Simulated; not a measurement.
# CH6GeO3: one molecule under many settings, part 2 of 2

Gaussian basis; the settings change from run to run. Earlier steps stand in the parts before.

## (7) SVWN5/aug-cc-pVTZ

This run has a point charge of -1.00 e beside it.

Input file in.yaml:

```yaml
crystal:
  periodic: [false, false, false]
  atoms:
    - {symbol: C, position_ang: [-1.536895, 0.452508, 0.379090]}
    - {symbol: Ge, position_ang: [0.255937, -0.079412, -0.059312]}
    - {symbol: O, position_ang: [1.324883, 0.017153, 1.352361]}
    - {symbol: O, position_ang: [0.949580, 0.955035, -1.321675]}
    - {symbol: O, position_ang: [0.310350, -1.749540, -0.652953]}
    - {symbol: H, position_ang: [-1.516148, 1.400206, 0.916907]}
    - {symbol: H, position_ang: [-2.117817, 0.569463, -0.535600]}
    - {symbol: H, position_ang: [-2.001123, -0.308210, 1.006475]}
    - {symbol: H, position_ang: [1.805175, -0.805044, 1.478856]}
    - {symbol: H, position_ang: [1.807805, 1.295307, -1.056428]}
    - {symbol: H, position_ang: [0.783652, -1.804364, -1.487022]}
basis:
  gaussian: {orbitals: aug-cc-pVTZ, point_charges: [{charge: -1.00, position_ang: [5.666, -0.119, 0.973]}]}
hamiltonian: {xc: {name: SVWN5}}
output: {forces: true}
```

On the command line:

```sh
$ dft run in.yaml --threads 2 --pin off --events-out ev --progress --plain --max-ram 32768MiB --backend cuda --devices 0, --max-vram 18GiB
```

The program printed (excerpt; [...] marks lines left out):

```text
Functional definition: SVWN5
  name "SVWN5"
  cite "Dirac, Proc. Camb. Phil. Soc. 26, 376 (1930) doi:10.1017/S0305004100016108"
  cite "Slater, Phys. Rev. 81, 385 (1951) doi:10.1103/PhysRev.81.385"
  cite "Vosko, Wilk & Nusair, Can. J. Phys. 58, 1200 (1980) doi:10.1139/p80-159"
[...]
1673 factors; their error is unknown
[...]
mean field -63661.64754016 eV, -2339.5223956864 hartree, gradient 3.6e-5 eV, S^2 0.000000; 0 other end points of the search recorded, 0 dependent functions left out
[...]
reference -63661.64759757 eV, -2339.5223977961 hartree; 34, 34 occupied and 347, 347 virtual orbitals, 1673 factors
Total energy: -63661.64759757 eV, -2339.5223977961 hartree
Atom 0 at    -1.536895     0.452508     0.379090 Å, force     0.327278    -0.121059    -0.152714 eV/Å
Atom 1 at     0.255937    -0.079412    -0.059312 Å, force     0.662900     0.072900     0.340719 eV/Å
Atom 2 at     1.324883     0.017153     1.352361 Å, force    -1.039643     0.564772    -0.353461 eV/Å
Atom 3 at     0.949580     0.955035    -1.321675 Å, force    -0.927331    -0.273563    -0.150240 eV/Å
Atom 4 at     0.310350    -1.749540    -0.652953 Å, force    -0.572402     0.074282     0.495935 eV/Å
Atom 5 at    -1.516148     1.400206     0.916907 Å, force     0.062389     0.229653     0.133982 eV/Å
Atom 6 at    -2.117817     0.569463    -0.535600 Å, force    -0.137316     0.030164    -0.245012 eV/Å
Atom 7 at    -2.001123    -0.308210     1.006475 Å, force    -0.079849    -0.210507     0.155910 eV/Å
Atom 8 at     1.805175    -0.805044     1.478856 Å, force     0.648457    -0.480684     0.024249 eV/Å
Atom 9 at     1.807805     1.295307    -1.056428 Å, force     0.731910     0.124135     0.274380 eV/Å
Atom 10 at     0.783652    -1.804364    -1.487022 Å, force     0.406804     0.019633    -0.489019 eV/Å
Dipole moment:     0.321296    -0.021921     0.035915 e Å
```

Wall time 4.1 s (1 × H100 (card shared with other runs) with 2 threads of AMD EPYC 7R13, shared host); peak host memory 0.86 GiB.

Largest force 1.235 eV/Å, dipole 1.56 D.

## (8) B97M-V/x2c-TZVPPall

This run has a point charge of -1.00 e beside it, high accuracy.

Edit in.yaml of step 7 so:

```diff
@@ -15,4 +15,4 @@
 basis:
-  gaussian: {orbitals: aug-cc-pVTZ, point_charges: [{charge: -1.00, position_ang: [5.666, -0.119, 0.973]}]}
-hamiltonian: {xc: {name: SVWN5}}
-output: {forces: true}
+  gaussian: {orbitals: x2c-TZVPPall, point_charges: [{charge: -1.00, position_ang: [4.607, -0.804, 0.872]}]}
+hamiltonian: {xc: {name: B97M-V}}
+accuracy: high
```

On the command line:

```sh
$ dft run in.yaml --threads 2 --pin off --events-out ev --progress --plain --max-ram 32768MiB --backend cpu
```

The program printed (excerpt; [...] marks lines left out):

```text
Functional definition: B97M-V
  name "B97M-V"
  cite "Mardirossian & Head-Gordon, J. Chem. Phys. 142, 074111 (2015) doi:10.1063/1.4907719"
  cite "Becke, J. Chem. Phys. 107, 8554 (1997) doi:10.1063/1.475007"
  cite "Vydrov & Van Voorhis, J. Chem. Phys. 133, 244103 (2010) doi:10.1063/1.3521275"
  # Of w^i u^j: cxij and so on, Table III.
[...]
  gx(w, u) = cx00 + cx01*u + cx02*u^2 + (cx10 + cx11*u)*w
  gss(w, u) = css00 + css02*u^2 + css10*w + (css32*w^3 + css42*w^4)*u^2
  gos(w, u) = cos00 + cos01*u + cos03*u^3 + cos10*w + cos32*w^3*u^2
[...]
      + integral(e_c_pw_mod_opposite_spin*gos(b97_w_opposite, b97_u_opposite)) + vv10(b, c)
4499 factors; integrals over basis functions are off by at most 2.1e-8 eV
[...]
mean field -64383.41036181 eV, -2366.0466901534 hartree, gradient 3.0e-8 eV, S^2 0.000000; 0 other end points of the search recorded, 0 dependent functions left out
reference -64383.41036815 eV, -2366.0466903864 hartree; 34, 34 occupied and 222, 222 virtual orbitals, 4499 factors
Total energy: -64383.41036815 eV, -2366.0466903864 hartree
Relativity: scalar
```

It took 60 s on 2 threads of AMD EPYC 7R13, shared host; peak memory 2 GiB.

## (9) PBE0-DH/def2-SVP

This run has coordinates scaled by 1.25.

Input file in.yaml:

```yaml
crystal:
  periodic: [false, false, false]
  atoms:
    - {symbol: C, position_ang: [-1.921119, 0.565634, 0.473863]}
    - {symbol: Ge, position_ang: [0.319921, -0.099265, -0.074140]}
    - {symbol: O, position_ang: [1.656104, 0.021441, 1.690451]}
    - {symbol: O, position_ang: [1.186975, 1.193794, -1.652094]}
    - {symbol: O, position_ang: [0.387937, -2.186926, -0.816191]}
    - {symbol: H, position_ang: [-1.895185, 1.750258, 1.146134]}
    - {symbol: H, position_ang: [-2.647271, 0.711828, -0.669500]}
    - {symbol: H, position_ang: [-2.501404, -0.385262, 1.258094]}
    - {symbol: H, position_ang: [2.256469, -1.006305, 1.848570]}
    - {symbol: H, position_ang: [2.259757, 1.619133, -1.320535]}
    - {symbol: H, position_ang: [0.979565, -2.255455, -1.858777]}
basis:
  gaussian: {orbitals: def2-SVP}
hamiltonian: {xc: {name: PBE0-DH}}
output: {forces: true}
```

Same command.

The program printed (excerpt; [...] marks lines left out):

```text
Functional definition: PBE0-DH
  name "PBE0-DH"
  cite "Brémond & Adamo, J. Chem. Phys. 135, 024106 (2011) doi:10.1063/1.3604569"
  cite "Perdew, Burke & Ernzerhof, Phys. Rev. Lett. 77, 3865 (1996) doi:10.1103/PhysRevLett.77.3865"
[...]
1171 factors; integrals over basis functions are off by at most 7.8e-4 eV
[...]
mean field -63750.02171762 eV, -2342.7700868059 hartree, gradient 5.9e-6 eV, S^2 0.000000; 0 other end points of the search recorded, 0 dependent functions left out
13 core orbitals not correlated: weight in the atoms' cores, before any rotation towards them, 1.000 or more for the frozen orbitals, at most 0.000 for the correlated occupied ones
reference -63750.02173881 eV, -2342.7700875846 hartree; 21, 21 occupied and 84, 84 virtual orbitals, 1171 factors
second order -35.63173730 eV of doubles, -0.00000000 eV of singles
[...]
Atom 1 at     0.319921    -0.099265    -0.074140 Å, force     1.881604    -0.558366    -0.459957 eV/Å
Atom 2 at     1.656104     0.021441     1.690451 Å, force     0.513934    -4.825352    -2.153115 eV/Å
Atom 3 at     1.186975     1.193794    -1.652094 Å, force     3.407635    -0.179837     4.067357 eV/Å
Atom 4 at     0.387937    -2.186926    -0.816191 Å, force     2.537850     3.093696    -3.489559 eV/Å
Atom 5 at    -1.895185     1.750258     1.146134 Å, force     0.128388    -4.136315    -2.360956 eV/Å
Atom 6 at    -2.647271     0.711828    -0.669500 Å, force     2.713223    -0.564383     3.875514 eV/Å
Atom 7 at    -2.501404    -0.385262     1.258094 Å, force     2.210421     3.201755    -2.750006 eV/Å
Atom 8 at     2.256469    -1.006305     1.848570 Å, force    -3.224562     4.877007    -1.215992 eV/Å
Atom 9 at     2.259757     1.619133    -1.320535 Å, force    -5.356667    -2.367539    -1.166898 eV/Å
Atom 10 at     0.979565    -2.255455    -1.858777 Å, force    -2.850068     0.877270     5.173832 eV/Å
Dipole moment:    -0.130114     0.038850     0.032037 e Å
```

Run time: 7.5 s. Hardware: 2 threads of AMD EPYC 7R13, shared host.

Largest force 5.972 eV/Å, dipole 0.67 D.

## (10) revPBE/def2-mTZVPP

This run has charge -1, multiplicity 2, density fitting with cc-pVTZ-jkfit, finite nuclei, D3(BJ) dispersion, high accuracy, the search for lower states set to off.

Input file in.yaml:

```yaml
crystal:
  periodic: [false, false, false]
  atoms:
    - {symbol: C, position_ang: [-1.536895, 0.452508, 0.379090]}
    - {symbol: Ge, position_ang: [0.255937, -0.079412, -0.059312]}
    - {symbol: O, position_ang: [1.324883, 0.017153, 1.352361]}
    - {symbol: O, position_ang: [0.949580, 0.955035, -1.321675]}
    - {symbol: O, position_ang: [0.310350, -1.749540, -0.652953]}
    - {symbol: H, position_ang: [-1.516148, 1.400206, 0.916907]}
    - {symbol: H, position_ang: [-2.117817, 0.569463, -0.535600]}
    - {symbol: H, position_ang: [-2.001123, -0.308210, 1.006475]}
    - {symbol: H, position_ang: [1.805175, -0.805044, 1.478856]}
    - {symbol: H, position_ang: [1.807805, 1.295307, -1.056428]}
    - {symbol: H, position_ang: [0.783652, -1.804364, -1.487022]}
basis:
  gaussian: {orbitals: def2-mTZVPP, fitting: {mean_field: cc-pVTZ-jkfit}, nuclear_model: gaussian}
total_charge: -1
magnetization: {spin_polarized: true, initial_magnetization: 1}
hamiltonian: {xc: {name: revPBE}, dispersion: d3bj}
accuracy: high
scf: {lower_state_search: off}
```

Same command.

The program printed (excerpt; [...] marks lines left out):

```text
Functional definition: revPBE
  name "revPBE"
  cite "Zhang & Yang, Phys. Rev. Lett. 80, 890 (1998) doi:10.1103/PhysRevLett.80.890"
  cite "Perdew, Burke & Ernzerhof, Phys. Rev. Lett. 77, 3865 (1996) doi:10.1103/PhysRevLett.77.3865"
[...]
703 factors; integrals over basis functions are off by at most 1.2e-1 eV
[...]
mean field -63790.26318517 eV, -2344.2489334618 hartree, gradient 5.5e-8 eV, S^2 0.751021; 0 other end points of the search recorded, 0 dependent functions left out
reference -63790.26318965 eV, -2344.2489336262 hartree; 35, 34 occupied and 122, 123 virtual orbitals, 703 factors
Total energy: -63790.74611253 eV, -2344.2666807149 hartree
Checks for a lower state left out: stability, starts, cluster_reference, orbital_swaps, neighbouring_geometries, increment
```

Wall time 3.9 s (2 threads of AMD EPYC 7R13, shared host).

⟨S²⟩ 0.751.

## (11) The runs in one table

```
              level  charge  multiplicity               geometry  functions  energy (eV)     time
 B97M-V/def2-mTZVPP       0             1                 shaken        157   -63786.662      9 s
B2GP-PLYP/def2-SVPD       1             2                 scaled        175   -63751.234  2.6 min
   BHLYP/def2-TZVPP       1             2                relaxed        256   -63784.791     56 s
  wB97/x2c-TZVPPall      -1             2  relaxed, point charge        256   -64401.659     27 s
      B97/def2-TZVP       0             3                relaxed        208   -63787.872     43 s
  SVWN5/aug-cc-pVTZ       0             1  relaxed, point charge        381   -63661.648    4.1 s
B97M-V/x2c-TZVPPall       0             1  relaxed, point charge        256   -64383.410     60 s
   PBE0-DH/def2-SVP       0             1                 scaled        118   -63754.476    7.5 s
 revPBE/def2-mTZVPP      -1             2                relaxed        157   -63790.746    3.9 s
```

## (12) What came out

This closing draws on all 2 parts.

| quantity | value |
| --- | --- |
| runs | 9 |
| quickest | revPBE/def2-mTZVPP, 3.9 s |
| slowest | B2GP-PLYP/def2-SVPD, 2.6 min |

The runs differ in state or geometry as well as level, so their energies can't be set against each other. B2GP-PLYP/def2-SVPD took 40 times as long as revPBE/def2-mTZVPP. The jobs differ in tasks and options as well as level.
